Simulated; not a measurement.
# AlGaH (quartet): correlated methods under varied settings at distance Al1–Ga2 = 6.374 Å

What do other methods and options give for AlGaH (quartet) at this geometry, and how long do they take?

Method: the settings change from run to run; program: unnamed code, Gaussian basis.

17 further runs of the same task are left out: 13 that didn't finish, 4 set aside as unsound or not needed.

### 1 What is computed

The geometry derives from a PBE0/def2-TZVP stationary point (not a proven minimum). One bond is set to the value named and the two fragments are kept rigid. No spin-orbit coupling is included. The filled d shell of Ga may be among the frozen orbitals whatever the setting's name suggests; the logs give the count.

3 atoms, charge 0, spin multiplicity 4.

Atoms are counted from 1 here; the program's logs count them from 0.

Bond lengths: Al1–H3 1.582 Å.

### 2 MRCISD+Q(3,4)/6-31G

File in.yaml:

```yaml
crystal:
  periodic: [false, false, false]
  atoms:
    - {symbol: Al, position_ang: [0.000000, 0.000000, 1.597367]}
    - {symbol: Ga, position_ang: [0.000000, 0.000000, -4.776633]}
    - {symbol: H, position_ang: [0.000000, 0.000000, 3.179267]}
basis:
  gaussian: {orbitals: 6-31G}
magnetization: {spin_polarized: false, initial_magnetization: 3}
correlation: {method: fic_mrcisd_q, electrons: outside_noble_gas, active_space: {window: {electrons: 3, orbitals: 4}, states: [{multiplicity: 4, weights: [0.5, 1]}], root: 0}}
```

Command:

```console
dft run in.yaml --threads 1 --pin off --events-out ev --progress --plain --max-ram 2393MiB
```

The log of the run:

```text
Functional definition: HF
  name "HF"
  cite "Fock, Z. Phys. 61, 126 (1930) doi:10.1007/BF01340294"
  parent pbe
  exchange = exact_x
  correlation = 0
700 factors; integrals over basis functions are off by at most 1.0e-7 eV
mean field evaluation 1: about -58916.9048 eV, gradient 6.1e0 eV
mean field evaluation 2: about -58916.9222 eV, gradient 6.1e0 eV
mean field evaluation 4: about -58915.9797 eV, gradient 8.6e0 eV
mean field evaluation 8: about -58919.7569 eV, gradient 3.5e0 eV
mean field evaluation 16: about -58920.2568 eV, gradient 2.9e-6 eV
mean field evaluation 32: about -58920.2623 eV, gradient 7.1e-3 eV
mean field evaluation 64: about -58920.2506 eV, gradient 3.1e-1 eV
mean field evaluation 96: about -58920.2592 eV, gradient 6.9e-2 eV
mean field evaluation 128: about -58920.2621 eV, gradient 2.2e-2 eV
mean field evaluation 160: about -58920.2623 eV, gradient 7.8e-3 eV
mean field evaluation 192: about -58919.0119 eV, gradient 5.4e0 eV
mean field evaluation 224: about -58920.2568 eV, gradient 2.0e-6 eV
mean field evaluation 256: about -58920.2568 eV, gradient 2.6e-6 eV
mean field -58920.26234377 eV, -2165.2797035453 hartree, gradient 1.6e-6 eV, S^2 3.750000; 16 other end points of the search recorded, 0 dependent functions left out
reference -58920.26234377 eV, -2165.2797035453 hartree; 24, 21 occupied and 20, 23 virtual orbitals, 700 factors
state -58920.26194636 eV, -2165.2796889407 hartree
state -58920.26194636 eV, -2165.2796889407 hartree
contracted CI cycle   1: correlation 0.00000000 eV, 0.0000000000 hartree, residual 6.68e0 eV
contracted CI cycle   2: correlation -1.44458658 eV, -0.0530875775 hartree, residual 1.54e0 eV
contracted CI cycle   3: correlation -1.50218710 eV, -0.0552043577 hartree, residual 3.57e-1 eV
contracted CI cycle   4: correlation -1.50647699 eV, -0.0553620082 hartree, residual 1.28e-1 eV
contracted CI cycle   5: correlation -1.50710782 eV, -0.0553851908 hartree, residual 4.01e-2 eV
contracted CI cycle   6: correlation -1.50716001 eV, -0.0553871087 hartree, residual 1.00e-2 eV
contracted CI cycle   7: correlation -1.50716324 eV, -0.0553872275 hartree, residual 3.13e-3 eV
contracted CI cycle   8: correlation -1.50716353 eV, -0.0553872382 hartree, residual 1.01e-3 eV
contracted CI cycle   1: correlation 0.00000000 eV, 0.0000000000 hartree, residual 6.68e0 eV
contracted CI cycle   2: correlation -1.44458658 eV, -0.0530875775 hartree, residual 1.54e0 eV
contracted CI cycle   3: correlation -1.50218710 eV, -0.0552043577 hartree, residual 3.57e-1 eV
contracted CI cycle   4: correlation -1.50647699 eV, -0.0553620082 hartree, residual 1.28e-1 eV
contracted CI cycle   5: correlation -1.50710782 eV, -0.0553851908 hartree, residual 4.01e-2 eV
contracted CI cycle   6: correlation -1.50716001 eV, -0.0553871087 hartree, residual 1.00e-2 eV
contracted CI cycle   7: correlation -1.50716324 eV, -0.0553872275 hartree, residual 3.13e-3 eV
contracted CI cycle   8: correlation -1.50716353 eV, -0.0553872382 hartree, residual 1.01e-3 eV
state -58920.26194636 eV, -2165.2796889407 hartree; corrected -58921.88033602 eV, -2165.3391636636 hartree
state -58920.26194636 eV, -2165.2796889407 hartree; corrected -58921.88033602 eV, -2165.3391636636 hartree
state -58920.25995504 eV, -2165.2796157612 hartree
state -58920.25615254 eV, -2165.2794760219 hartree
contracted CI cycle   1: correlation 0.00000000 eV, 0.0000000000 hartree, residual 6.68e0 eV
contracted CI cycle   2: correlation -1.42620105 eV, -0.0524119220 hartree, residual 1.64e0 eV
contracted CI cycle   3: correlation -1.50004220 eV, -0.0551255341 hartree, residual 4.65e-1 eV
contracted CI cycle   4: correlation -1.50666981 eV, -0.0553690942 hartree, residual 1.46e-1 eV
contracted CI cycle   5: correlation -1.50747260 eV, -0.0553985961 hartree, residual 5.00e-2 eV
contracted CI cycle   6: correlation -1.50755603 eV, -0.0554016622 hartree, residual 1.44e-2 eV
contracted CI cycle   7: correlation -1.50756273 eV, -0.0554019086 hartree, residual 4.67e-3 eV
contracted CI cycle   8: correlation -1.50756343 eV, -0.0554019342 hartree, residual 1.60e-3 eV
contracted CI cycle   9: correlation -1.50756350 eV, -0.0554019367 hartree, residual 4.66e-4 eV
state -58920.25995504 eV, -2165.2796157612 hartree; corrected -58921.87867623 eV, -2165.3391026674 hartree
contracted CI cycle   1: correlation 0.00000000 eV, 0.0000000000 hartree, residual 6.68e0 eV
contracted CI cycle   2: correlation -1.42714285 eV, -0.0524465325 hartree, residual 1.65e0 eV
contracted CI cycle   3: correlation -1.50096116 eV, -0.0551593053 hartree, residual 4.66e-1 eV
contracted CI cycle   4: correlation -1.50749088 eV, -0.0553992681 hartree, residual 1.47e-1 eV
contracted CI cycle   5: correlation -1.50828467 eV, -0.0554284394 hartree, residual 5.07e-2 eV
contracted CI cycle   6: correlation -1.50836693 eV, -0.0554314624 hartree, residual 1.44e-2 eV
contracted CI cycle   7: correlation -1.50837371 eV, -0.0554317115 hartree, residual 4.65e-3 eV
contracted CI cycle   8: correlation -1.50837456 eV, -0.0554317426 hartree, residual 2.00e-3 eV
contracted CI cycle   9: correlation -1.50837479 eV, -0.0554317509 hartree, residual 1.63e-3 eV
contracted CI cycle  10: correlation -1.50837503 eV, -0.0554317599 hartree, residual 1.84e-3 eV
contracted CI cycle  11: correlation -1.50837520 eV, -0.0554317662 hartree, residual 9.61e-4 eV
state -58920.25615254 eV, -2165.2794760219 hartree; corrected -58921.87606697 eV, -2165.3390067793 hartree
state -58920.26194636 eV, -2165.2796889407 hartree; corrected -58921.88033602 eV, -2165.3391636636 hartree
state -58920.26194636 eV, -2165.2796889407 hartree; corrected -58921.88033602 eV, -2165.3391636636 hartree
1 active orbitals were swapped for others, from the solution at -58920.25742004 eV, -2165.2795226017 hartree to that at -58920.26194636 eV, -2165.2796889407 hartree; typed "places" are swapped only where nearly empty or full, and so, without "given_window_search", are "orbital_numbers", "shells" and a window whose orbitals a file names under [Active]
an earlier search ended where averaged states of different weights were degenerate, so these states were given the mean of their weights and the orbitals were optimised with it
Total energy: -58921.88033602 eV, -2165.3391636636 hartree
```

Run time: 8.5 s. Hardware: 1 thread of Arm Neoverse V2, shared host.

From the report: 1 determinant; active occupations (of the averaged states) 1.00, 1.00, 0.50, 0.50.

### 3 CASSCF(5,5)/6-31G

File in.yaml:

```yaml
crystal:
  periodic: [false, false, false]
  atoms:
    - {symbol: Al, position_ang: [0.000000, 0.000000, 1.597367]}
    - {symbol: Ga, position_ang: [0.000000, 0.000000, -4.776633]}
    - {symbol: H, position_ang: [0.000000, 0.000000, 3.179267]}
basis:
  gaussian: {orbitals: 6-31G}
magnetization: {spin_polarized: false, initial_magnetization: 3}
correlation: {active_space: {window: {electrons: 5, orbitals: 5}}}
scf: {lower_state_search: off}
```

Same command.

The log of the run:

```text
Functional definition: HF
  name "HF"
  cite "Fock, Z. Phys. 61, 126 (1930) doi:10.1007/BF01340294"
  parent pbe
  exchange = exact_x
  correlation = 0
these checks for a lower state are left out or cut short: stability, starts, cluster_reference, orbital_swaps, neighbouring_geometries, increment
423 factors; integrals over basis functions are off by at most 4.1e-4 eV
mean field evaluation 1: about -58916.9080 eV, gradient 6.1e0 eV
mean field evaluation 2: about -58916.9198 eV, gradient 6.1e0 eV
mean field evaluation 4: about -58915.9808 eV, gradient 8.6e0 eV
mean field evaluation 8: about -58919.7541 eV, gradient 3.5e0 eV
mean field evaluation 16: about -58920.2567 eV, gradient 2.6e-6 eV
mean field -58920.25668070 eV, -2165.2794954313 hartree, gradient 2.6e-6 eV, S^2 3.750000; 0 other end points of the search recorded, 0 dependent functions left out
reference -58920.25668070 eV, -2165.2794954313 hartree; 24, 21 occupied and 20, 23 virtual orbitals, 423 factors
state -58920.59473253 eV, -2165.2919186070 hartree
Total energy: -58920.59473253 eV, -2165.2919186070 hartree
Checks for a lower state left out: stability, starts, cluster_reference, orbital_swaps, neighbouring_geometries, increment
```

Run time: 1.7 s. Hardware: 1 thread of Arm Neoverse V2, shared host.

From the report: 25 determinants; active occupations 1.96, 1.00, 1.00, 1.00, 0.04.

### 4 HF/6-31G

Edit in.yaml of step 3 so:

```diff
@@ -9,3 +9,4 @@
 magnetization: {spin_polarized: false, initial_magnetization: 3}
-correlation: {active_space: {window: {electrons: 5, orbitals: 5}}}
-scf: {lower_state_search: off}
+hamiltonian: {xc: hf}
+accuracy: high
+output: {forces: true, orbitals: {seedname: orbitals}}
```

Launched as before.

The log of the run:

```text
Functional definition: HF
  name "HF"
  cite "Fock, Z. Phys. 61, 126 (1930) doi:10.1007/BF01340294"
  parent pbe
  exchange = exact_x
  correlation = 0
696 factors; integrals over basis functions are off by at most 1.7e-8 eV
mean field evaluation 1: about -58916.9000 eV, gradient 6.1e0 eV
mean field evaluation 2: about -58916.9216 eV, gradient 6.1e0 eV
mean field evaluation 4: about -58915.9441 eV, gradient 8.6e0 eV
mean field evaluation 8: about -58919.7563 eV, gradient 3.5e0 eV
mean field evaluation 16: about -58920.2568 eV, gradient 7.8e-6 eV
mean field evaluation 32: about -58920.2622 eV, gradient 1.3e-1 eV
mean field evaluation 64: about -58920.2595 eV, gradient 6.4e-3 eV
mean field evaluation 96: about -58920.2518 eV, gradient 4.7e-3 eV
mean field evaluation 128: about -58920.2567 eV, gradient 2.5e-2 eV
mean field evaluation 160: about -58920.2618 eV, gradient 8.6e-2 eV
mean field evaluation 192: about -58920.2553 eV, gradient 1.8e-1 eV
mean field evaluation 224: about -58915.1889 eV, gradient 9.1e0 eV
mean field -58920.26234379 eV, -2165.2797035462 hartree, gradient 2.0e-8 eV, S^2 3.750000; 5 other end points of the search recorded, 0 dependent functions left out
the calculation of the forces begins
reference -58920.26234379 eV, -2165.2797035462 hartree; 24, 21 occupied and 20, 23 virtual orbitals, 696 factors
Total energy: -58920.26234379 eV, -2165.2797035462 hartree
Atom 0 at     0.000000     0.000000     1.597367 Å, force    -0.000000     0.000000    -0.261036 eV/Å
Atom 1 at     0.000000     0.000000    -4.776633 Å, force     0.000000    -0.000000    -0.000157 eV/Å
Atom 2 at     0.000000     0.000000     3.179267 Å, force     0.000000    -0.000000     0.261193 eV/Å
Dipole moment:    -0.000000    -0.000000    -0.239462 e Å
```

Run time: 2.9 s. Hardware: 1 thread of Arm Neoverse V2, shared host.

### 5 CCSDT on ROHF/6-31G

Edit in.yaml of step 4 so:

```diff
@@ -9,4 +9,2 @@
 magnetization: {spin_polarized: false, initial_magnetization: 3}
-hamiltonian: {xc: hf}
-accuracy: high
-output: {forces: true, orbitals: {seedname: orbitals}}
+correlation: {method: ccsdt, electrons: valence, diis_vectors: 4}
```

The command is unchanged.

The log of the run:

```text
Functional definition: HF
  name "HF"
  cite "Fock, Z. Phys. 61, 126 (1930) doi:10.1007/BF01340294"
  parent pbe
  exchange = exact_x
  correlation = 0
700 factors; integrals over basis functions are off by at most 1.0e-7 eV
mean field evaluation 1: about -58916.9048 eV, gradient 6.1e0 eV
mean field evaluation 2: about -58916.9222 eV, gradient 6.1e0 eV
mean field evaluation 4: about -58915.9797 eV, gradient 8.6e0 eV
mean field evaluation 8: about -58919.7569 eV, gradient 3.5e0 eV
mean field evaluation 16: about -58920.2568 eV, gradient 2.9e-6 eV
mean field evaluation 32: about -58920.2623 eV, gradient 7.1e-3 eV
mean field evaluation 64: about -58919.6583 eV, gradient 3.3e0 eV
mean field evaluation 96: about -58920.2506 eV, gradient 3.1e-1 eV
mean field evaluation 128: about -58919.1220 eV, gradient 5.7e0 eV
mean field evaluation 160: about -58920.2553 eV, gradient 9.1e-1 eV
mean field evaluation 192: about -58920.2518 eV, gradient 1.6e-4 eV
mean field evaluation 224: about -58920.2564 eV, gradient 1.2e-1 eV
mean field evaluation 256: about -58920.2623 eV, gradient 3.7e-2 eV
mean field evaluation 288: about -58920.2567 eV, gradient 6.0e-2 eV
mean field evaluation 320: about -58918.3026 eV, gradient 1.3e0 eV
mean field evaluation 352: about -58915.6328 eV, gradient 7.9e0 eV
mean field evaluation 384: about -58920.2517 eV, gradient 9.5e-2 eV
mean field evaluation 416: about -58920.2623 eV, gradient 2.4e-3 eV
mean field evaluation 448: about -58920.2568 eV, gradient 6.8e-4 eV
mean field evaluation 480: about -58918.3889 eV, gradient 3.5e-4 eV
mean field evaluation 512: about -58916.3572 eV, gradient 4.2e-1 eV
mean field evaluation 544: about -58916.3502 eV, gradient 3.6e-4 eV
mean field evaluation 576: about -58915.6216 eV, gradient 2.0e0 eV
mean field evaluation 608: about -58915.3470 eV, gradient 1.0e0 eV
mean field evaluation 640: about -58915.8119 eV, gradient 3.8e-2 eV
mean field evaluation 672: about -58914.4212 eV, gradient 1.9e0 eV
mean field evaluation 704: about -58920.2518 eV, gradient 4.4e-3 eV
mean field evaluation 736: about -58920.2567 eV, gradient 2.0e-2 eV
mean field evaluation 768: about -58918.2712 eV, gradient 1.5e0 eV
mean field evaluation 800: about -58916.2685 eV, gradient 3.1e0 eV
mean field evaluation 832: about -58920.2435 eV, gradient 9.5e-1 eV
mean field evaluation 864: about -58919.1372 eV, gradient 4.3e0 eV
mean field evaluation 896: about -58920.2567 eV, gradient 2.5e-3 eV
mean field evaluation 928: about -58916.3622 eV, gradient 3.2e-1 eV
mean field -58920.26234377 eV, -2165.2797035453 hartree, gradient 1.5e-9 eV, S^2 3.750000; 16 other end points of the search recorded, 0 dependent functions left out
mean field evaluation 960: about -58918.3219 eV, gradient 3.6e-1 eV
mean field evaluation 992: about -58919.8826 eV, gradient 3.5e0 eV
mean field evaluation 1024: about -58920.2741 eV, gradient 1.2e0 eV
mean field evaluation 1056: about -58920.2734 eV, gradient 1.8e-1 eV
mean field evaluation 1088: about -58919.5588 eV, gradient 5.1e0 eV
mean field evaluation 1120: about -58918.3543 eV, gradient 3.1e-2 eV
determinant -58920.26234377 eV, -2165.2797035453 hartree, with singles and doubles -58925.96961281 eV, -2165.4894418139 hartree
determinant -58920.25675017 eV, -2165.2794979845 hartree, with singles and doubles -58925.96507561 eV, -2165.4892750752 hartree
determinant -58920.25179259 eV, -2165.2793157966 hartree, with singles and doubles -58925.95978432 eV, -2165.4890806236 hartree
determinant -58918.38886312 eV, -2165.2108544014 hartree, with singles and doubles -58923.75039855 eV, -2165.4078871941 hartree
determinant -58920.26234377 eV, -2165.2797035453 hartree, with singles and doubles -58925.96869555 eV, -2165.4894081053 hartree
determinant -58920.25675017 eV, -2165.2794979845 hartree, with singles and doubles -58925.96415103 eV, -2165.4892410973 hartree
determinant -58920.25179259 eV, -2165.2793157966 hartree, with singles and doubles -58925.95885259 eV, -2165.4890463831 hartree
14 core orbitals not correlated: weight in the atoms' cores, before any rotation towards them, 1.000 or more for the frozen orbitals, at most 0.000 for the correlated occupied ones
reference -58920.26234377 eV, -2165.2797035453 hartree; 10, 7 occupied and 20, 23 virtual orbitals, 700 factors
second order -5.54955782 eV of doubles, -0.01060348 eV of singles
cycle   1  -5.36425920 eV  change    2.0e-1 eV  update   7.4e-2
cycle   2  -5.74772761 eV  change   -3.8e-1 eV  update   3.6e-2
cycle   3  -5.76755939 eV  change   -2.0e-2 eV  update   1.7e-2
cycle   4  -5.76295853 eV  change    4.6e-3 eV  update   8.0e-3
cycle   5  -5.77650666 eV  change   -1.4e-2 eV  update   3.3e-3
cycle   6  -5.77511845 eV  change    1.4e-3 eV  update   1.2e-3
cycle   7  -5.77564628 eV  change   -5.3e-4 eV  update   6.0e-4
cycle   8  -5.77589298 eV  change   -2.5e-4 eV  update   2.2e-4
cycle   9  -5.77582435 eV  change    6.9e-5 eV  update   1.1e-4
cycle  10  -5.77572419 eV  change    1.0e-4 eV  update   5.8e-5
cycle  11  -5.77580903 eV  change   -8.5e-5 eV  update   3.3e-5
cycle  12  -5.77583035 eV  change   -2.1e-5 eV  update   2.1e-5
cycle  13  -5.77584287 eV  change   -1.3e-5 eV  update   1.3e-5
cycle  14  -5.77585827 eV  change   -1.5e-5 eV  update   8.6e-6
cycle  15  -5.77585267 eV  change    5.6e-6 eV  update   5.1e-6
cycle  16  -5.77585108 eV  change    1.6e-6 eV  update   2.7e-6
cycle  17  -5.77585076 eV  change    3.2e-7 eV  update   1.6e-6
Total energy: -58926.03819453 eV, -2165.4919621457 hartree
```

Run time: 20 s. Hardware: 1 thread of Arm Neoverse V2, shared host.

From the report: correlation -5.7759 eV; T1 0.014; largest double amplitude 0.09.

[end of part 1 of 2]
